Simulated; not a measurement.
# C₂H₈B₂Si: one molecule under many settings, part 2 of 2

Gaussian basis; the settings change from run to run. The steps go on from the part before.

### 7 B3LYP5/def2-SVP

Set apart from the defaults: charge +1, multiplicity 2.

Input file in.yaml:

```yaml
crystal:
  periodic: [false, false, false]
  atoms:
    - {symbol: B, position_ang: [0.843109, 1.606682, 0.655768]}
    - {symbol: B, position_ang: [-0.392250, 1.038565, 1.317726]}
    - {symbol: C, position_ang: [-1.109577, -0.296290, 1.222092]}
    - {symbol: Si, position_ang: [0.524854, -0.394553, 0.167387]}
    - {symbol: C, position_ang: [0.195071, -0.855975, -1.612835]}
    - {symbol: H, position_ang: [-0.444526, 1.848177, 0.233532]}
    - {symbol: H, position_ang: [1.629793, 2.441583, 0.376618]}
    - {symbol: H, position_ang: [-1.102715, -0.921298, 2.111567]}
    - {symbol: H, position_ang: [-2.027942, -0.401241, 0.649812]}
    - {symbol: H, position_ang: [1.525127, -1.263221, 0.832283]}
    - {symbol: H, position_ang: [-0.099451, -1.904552, -1.697763]}
    - {symbol: H, position_ang: [1.086406, -0.696759, -2.223172]}
    - {symbol: H, position_ang: [-0.607499, -0.235820, -2.018414]}
basis:
  gaussian: {orbitals: def2-SVP}
total_charge: 1
magnetization: {spin_polarized: true, initial_magnetization: 1}
hamiltonian: {xc: {name: B3LYP5}}
```

Run with:

```bash
$ dft run in.yaml --threads 4 --pin off --events-out ev --progress --plain --max-ram 10444MiB
```

The program printed:

```text
Functional definition: B3LYP5
  name "B3LYP5"
  cite "Stephens, Devlin, Chabalowski & Frisch, J. Phys. Chem. 98, 11623 (1994) doi:10.1021/j100096a001"
  cite "Becke, Phys. Rev. A 38, 3098 (1988) doi:10.1103/PhysRevA.38.3098"
  cite "Lee, Yang & Parr, Phys. Rev. B 37, 785 (1988) doi:10.1103/PhysRevB.37.785"
  cite "Vosko, Wilk & Nusair, Can. J. Phys. 58, 1200 (1980) doi:10.1139/p80-159"
  parameter a0 = 0.2
  parameter ax = 0.72
  parameter ac = 0.81
  exchange = (1 - a0 - ax)*slater_x + ax*b88_x + a0*exact_x
  correlation = (1 - ac)*vwn5_c + ac*lyp_c
1284 factors; their error is unknown
mean field evaluation 1: about -11401.5809 eV, gradient 5.3e1 eV
mean field evaluation 2: about -11388.4133 eV, gradient 6.6e1 eV
mean field evaluation 4: about -11415.8163 eV, gradient 4.1e0 eV
mean field evaluation 8: about -11415.9202 eV, gradient 2.7e-1 eV
mean field evaluation 16: about -11415.9364 eV, gradient 2.0e-3 eV
mean field -11415.93639530 eV, -419.5279245278 hartree, gradient 2.4e-5 eV, S^2 0.753724; 0 other end points of the search recorded, 0 dependent functions left out
reference -11415.93666525 eV, -419.5279344482 hartree; 22, 21 occupied and 92, 93 virtual orbitals, 1284 factors
Total energy: -11415.93666525 eV, -419.5279344482 hartree
```

Wall time 2.6 s (4 threads of Arm Neoverse V1, shared host); peak memory 0.52 GiB.

⟨S²⟩ 0.754.

### 8 revPBE/x2c-TZVPPall

Set apart from the defaults: charge -1, multiplicity 2, restricted open-shell orbitals, atoms shaken by 0.03 Å, D4 dispersion, high accuracy.

Input file in.yaml:

```yaml
crystal:
  periodic: [false, false, false]
  atoms:
    - {symbol: B, position_ang: [0.854442, 1.620460, 0.697078]}
    - {symbol: B, position_ang: [-0.386902, 1.043404, 1.307818]}
    - {symbol: C, position_ang: [-1.131434, -0.304707, 1.269365]}
    - {symbol: Si, position_ang: [0.510323, -0.366042, 0.129217]}
    - {symbol: C, position_ang: [0.137475, -0.837543, -1.629439]}
    - {symbol: H, position_ang: [-0.448485, 1.891645, 0.226766]}
    - {symbol: H, position_ang: [1.647158, 2.414934, 0.389560]}
    - {symbol: H, position_ang: [-1.111759, -0.888406, 2.118994]}
    - {symbol: H, position_ang: [-2.043972, -0.428852, 0.658539]}
    - {symbol: H, position_ang: [1.554325, -1.262620, 0.846041]}
    - {symbol: H, position_ang: [-0.114710, -1.921449, -1.720086]}
    - {symbol: H, position_ang: [1.102536, -0.696594, -2.223637]}
    - {symbol: H, position_ang: [-0.624958, -0.204722, -1.975660]}
basis:
  gaussian: {orbitals: x2c-TZVPPall}
total_charge: -1
magnetization: {spin_polarized: false, initial_magnetization: 1}
hamiltonian: {xc: {name: revPBE}, dispersion: d4}
accuracy: high
output: {forces: true}
```

Launched as before.

The program printed:

```text
Functional definition: revPBE
  name "revPBE"
  cite "Zhang & Yang, Phys. Rev. Lett. 80, 890 (1998) doi:10.1103/PhysRevLett.80.890"
  cite "Perdew, Burke & Ernzerhof, Phys. Rev. Lett. 77, 3865 (1996) doi:10.1103/PhysRevLett.77.3865"
  parameter kappa = 1.245
  parameter beta = 0.06672455060314922
  exchange = pbe_x(kappa = kappa, mu = beta*pi^2/3)
  correlation = pbe_c(beta = beta)
4883 factors; integrals over basis functions are off by at most 3.1e-8 eV
mean field evaluation 1: about -11434.3464 eV, gradient 7.2e1 eV
mean field evaluation 2: about -11434.3386 eV, gradient 7.2e1 eV
mean field evaluation 4: about -11444.6408 eV, gradient 3.5e1 eV
mean field evaluation 8: about -11449.0503 eV, gradient 7.8e-1 eV
mean field evaluation 16: about -11449.0513 eV, gradient 3.6e-3 eV
mean field evaluation 32: about -11449.0513 eV, gradient 1.9e-8 eV
mean field evaluation 64: about -11430.6534 eV, gradient 6.5e1 eV
mean field -11449.05126604 eV, -420.7448735813 hartree, gradient 1.9e-8 eV, S^2 0.750000; 6 other end points of the search recorded, 0 dependent functions left out
the calculation of the forces begins
reference -11449.05127183 eV, -420.7448737942 hartree; 23, 22 occupied and 255, 256 virtual orbitals, 4883 factors
Total energy: -11450.04279297 eV, -420.7813115238 hartree
Relativity: scalar
Atom 0 at     0.854442     1.620460     0.697078 Å, force     0.722279    -1.288170    -1.456511 eV/Å
Atom 1 at    -0.386902     1.043404     1.307818 Å, force    -2.238036     1.950138     2.228385 eV/Å
Atom 2 at    -1.131434    -0.304707     1.269365 Å, force     0.478123     0.314632    -3.483745 eV/Å
Atom 3 at     0.510323    -0.366042     0.129217 Å, force     0.934573     0.231969     1.320583 eV/Å
Atom 4 at     0.137475    -0.837543    -1.629439 Å, force     2.323172    -1.914107    -0.366217 eV/Å
Atom 5 at    -0.448485     1.891645     0.226766 Å, force     0.140492    -0.011321     0.359647 eV/Å
Atom 6 at     1.647158     2.414934     0.389560 Å, force     0.356891     0.725626    -0.057320 eV/Å
Atom 7 at    -1.111759    -0.888406     2.118994 Å, force    -0.019232    -1.348443     1.976476 eV/Å
Atom 8 at    -2.043972    -0.428852     0.658539 Å, force     0.145044     0.130637     0.376868 eV/Å
Atom 9 at     1.554325    -1.262620     0.846041 Å, force    -0.298062    -0.131590    -0.310565 eV/Å
Atom 10 at    -0.114710    -1.921449    -1.720086 Å, force    -0.312366     0.297399    -0.107554 eV/Å
Atom 11 at     1.102536    -0.696594    -2.223637 Å, force    -0.961694     0.118690     0.355796 eV/Å
Atom 12 at    -0.624958    -0.204722    -1.975660 Å, force    -1.271184     0.924539    -0.835843 eV/Å
Dipole moment:    -0.075609    -0.768047    -0.640647 e Å
```

It took 41 s on 4 threads of Arm Neoverse V1, shared host; peak memory 2.5 GiB.

Largest force 3.712 eV/Å.

### 9 RPA/cc-pVTZ-DK

Set apart from the defaults: atoms shaken by 0.08 Å, density fitting with def2-universal-jkfit.

Input file in.yaml:

```yaml
crystal:
  periodic: [false, false, false]
  atoms:
    - {symbol: B, position_ang: [0.709610, 1.529014, 0.718556]}
    - {symbol: B, position_ang: [-0.408961, 1.082810, 1.356614]}
    - {symbol: C, position_ang: [-1.127477, -0.213417, 1.151145]}
    - {symbol: Si, position_ang: [0.649537, -0.310185, 0.224123]}
    - {symbol: C, position_ang: [0.325047, -1.024972, -1.759810]}
    - {symbol: H, position_ang: [-0.455604, 1.974393, 0.383772]}
    - {symbol: H, position_ang: [1.632533, 2.364807, 0.404629]}
    - {symbol: H, position_ang: [-1.124499, -0.735494, 2.033887]}
    - {symbol: H, position_ang: [-2.084668, -0.432694, 0.568022]}
    - {symbol: H, position_ang: [1.543356, -1.331913, 0.963018]}
    - {symbol: H, position_ang: [-0.104364, -1.963602, -1.814998]}
    - {symbol: H, position_ang: [1.153666, -0.585374, -2.067737]}
    - {symbol: H, position_ang: [-0.483139, -0.231048, -2.162437]}
basis:
  gaussian: {orbitals: cc-pVTZ-DK, fitting: {mean_field: def2-universal-jkfit}}
hamiltonian: {xc: {name: HF}}
correlation: {method: rpa}
```

Launched as before.

The program printed:

```text
Functional definition: HF
  name "HF"
  cite "Fock, Z. Phys. 61, 126 (1930) doi:10.1007/BF01340294"
  parent pbe
  exchange = exact_x
  correlation = 0
572 factors; integrals over basis functions are off by at most 1.1e0 eV
mean field evaluation 1: about -11403.1989 eV, gradient 3.8e1 eV
mean field evaluation 2: about -11406.8572 eV, gradient 1.6e1 eV
mean field evaluation 4: about -11407.5806 eV, gradient 9.7e-1 eV
mean field -11407.58542806 eV, -419.2210321421 hartree, gradient 8.9e-7 eV, S^2 0.000000; 0 other end points of the search recorded, 0 dependent functions left out
9 core orbitals not correlated: weight in the atoms' cores, before any rotation towards them, 1.000 or more for the frozen orbitals, at most 0.000 for the correlated occupied ones
reference -11407.58542806 eV, -419.2210321421 hartree; 13, 13 occupied and 244, 244 virtual orbitals, 572 factors
Total energy: -11430.98717259 eV, -420.0810303911 hartree
Relativity: scalar
```

It took 1.9 s on 4 threads of Arm Neoverse V1, shared host; peak memory 0.52 GiB.

### 10 SPW92/def2-mTZVP

This run has high accuracy.

Input file in.yaml:

```yaml
crystal:
  periodic: [false, false, false]
  atoms:
    - {symbol: B, position_ang: [0.843109, 1.606682, 0.655768]}
    - {symbol: B, position_ang: [-0.392250, 1.038565, 1.317726]}
    - {symbol: C, position_ang: [-1.109577, -0.296290, 1.222092]}
    - {symbol: Si, position_ang: [0.524854, -0.394553, 0.167387]}
    - {symbol: C, position_ang: [0.195071, -0.855975, -1.612835]}
    - {symbol: H, position_ang: [-0.444526, 1.848177, 0.233532]}
    - {symbol: H, position_ang: [1.629793, 2.441583, 0.376618]}
    - {symbol: H, position_ang: [-1.102715, -0.921298, 2.111567]}
    - {symbol: H, position_ang: [-2.027942, -0.401241, 0.649812]}
    - {symbol: H, position_ang: [1.525127, -1.263221, 0.832283]}
    - {symbol: H, position_ang: [-0.099451, -1.904552, -1.697763]}
    - {symbol: H, position_ang: [1.086406, -0.696759, -2.223172]}
    - {symbol: H, position_ang: [-0.607499, -0.235820, -2.018414]}
basis:
  gaussian: {orbitals: def2-mTZVP}
hamiltonian: {xc: {name: SPW92}}
accuracy: high
output: {forces: true}
```

The command is unchanged.

The program printed:

```text
Functional definition: SPW92
  name "SPW92"
  cite "Dirac, Proc. Camb. Phil. Soc. 26, 376 (1930) doi:10.1017/S0305004100016108"
  cite "Slater, Phys. Rev. 81, 385 (1951) doi:10.1103/PhysRev.81.385"
  cite "Perdew & Wang, Phys. Rev. B 45, 13244 (1992) doi:10.1103/PhysRevB.45.13244"
  exchange = slater_x
  correlation = pw_c
2647 factors; integrals over basis functions are off by at most 3.9e-9 eV
mean field evaluation 1: about -11346.4799 eV, gradient 9.0e1 eV
mean field evaluation 2: about -11318.0168 eV, gradient 1.2e2 eV
mean field evaluation 4: about -11365.2726 eV, gradient 1.8e1 eV
mean field evaluation 8: about -11366.3204 eV, gradient 4.4e-1 eV
mean field evaluation 16: about -11366.3211 eV, gradient 3.1e-5 eV
mean field -11366.32112103 eV, -417.7045968288 hartree, gradient 9.6e-8 eV, S^2 0.000000; 0 other end points of the search recorded, 0 dependent functions left out
the calculation of the forces begins
reference -11366.32112549 eV, -417.7045969925 hartree; 22, 22 occupied and 100, 100 virtual orbitals, 2647 factors
Total energy: -11366.32112549 eV, -417.7045969925 hartree
Atom 0 at     0.843109     1.606682     0.655768 Å, force    -0.289631    -0.292301     0.079576 eV/Å
Atom 1 at    -0.392250     1.038565     1.317726 Å, force     0.078273    -0.206331    -0.039557 eV/Å
Atom 2 at    -1.109577    -0.296290     1.222092 Å, force     0.421457     0.398966    -0.143663 eV/Å
Atom 3 at     0.524854    -0.394553     0.167387 Å, force    -0.125391     0.202039    -0.100885 eV/Å
Atom 4 at     0.195071    -0.855975    -1.612835 Å, force     0.068066     0.094839     0.443079 eV/Å
Atom 5 at    -0.444526     1.848177     0.233532 Å, force     0.001268     0.087401    -0.037541 eV/Å
Atom 6 at     1.629793     2.441583     0.376618 Å, force     0.138810     0.142503    -0.062414 eV/Å
Atom 7 at    -1.102715    -0.921298     2.111567 Å, force    -0.022504    -0.200169     0.272609 eV/Å
Atom 8 at    -2.027942    -0.401241     0.649812 Å, force    -0.299471    -0.060188    -0.174732 eV/Å
Atom 9 at     1.525127    -1.263221     0.832283 Å, force     0.125790    -0.099885     0.130266 eV/Å
Atom 10 at    -0.099451    -1.904552    -1.697763 Å, force    -0.093125    -0.283173    -0.044653 eV/Å
Atom 11 at     1.086406    -0.696759    -2.223172 Å, force     0.223253     0.049512    -0.183473 eV/Å
Atom 12 at    -0.607499    -0.235820    -2.018414 Å, force    -0.226794     0.166787    -0.138612 eV/Å
Dipole moment:    -0.195127    -0.289089    -0.289096 e Å
```

Run time: 4.1 s. Hardware: 4 threads of Arm Neoverse V1, shared host; peak memory 0.52 GiB.

Largest force 0.598 eV/Å, dipole 2.18 D.

### 11 All runs side by side

| level | charge | multiplicity | geometry | functions | energy (eV) | time |
| --- | --- | --- | --- | --- | --- | --- |
| BHLYP/def2-TZVPD | 0 | 1 | relaxed | 263 | -11433.035 | 4.4 s |
| BLYP/cc-pVDZ | 0 | 1 | relaxed, point charge | 114 | -11431.174 | 1.4 s |
| PBEsol/pcseg-2 | 0 | 1 | relaxed | 266 | -11394.161 | 2.4 s |
| RPBE/aug-pcseg-2 | 0 | 1 | relaxed | 418 | -11436.032 | 8 s |
| B3LYP/pcseg-2 | 0 | 3 | relaxed | 266 | -11432.281 | 11 s |
| B3LYP5/def2-SVP | 1 | 2 | relaxed | 114 | -11415.937 | 2.6 s |
| revPBE/x2c-TZVPPall | -1 | 2 | shaken | 278 | -11450.043 | 41 s |
| RPA/cc-pVTZ-DK | 0 | 1 | shaken | 266 | -11430.987 | 1.9 s |
| SPW92/def2-mTZVP | 0 | 1 | relaxed | 122 | -11366.321 | 4.1 s |

### 12 Results

This closing draws on all 2 parts.

| quantity | value |
| --- | --- |
| runs | 9 |
| quickest | BLYP/cc-pVDZ, 1.4 s |
| slowest | revPBE/x2c-TZVPPall, 41 s |
| spread of total energies, same state and geometry | 69.7 eV |
| dipole, same state and geometry | 2.03 to 2.18 D |

**Reading.** Run time spans a factor of 29, from BLYP/cc-pVDZ to revPBE/x2c-TZVPPall. The jobs differ in tasks and options as well as level. Total energies at one charge and spin differ by 70 eV between levels, so only differences within one level mean anything. At the PBE0-D4/def2-TZVP geometry and in the same state, runs without warnings or point charges leave forces up to 0.60 eV/Å (SPW92/def2-mTZVP).
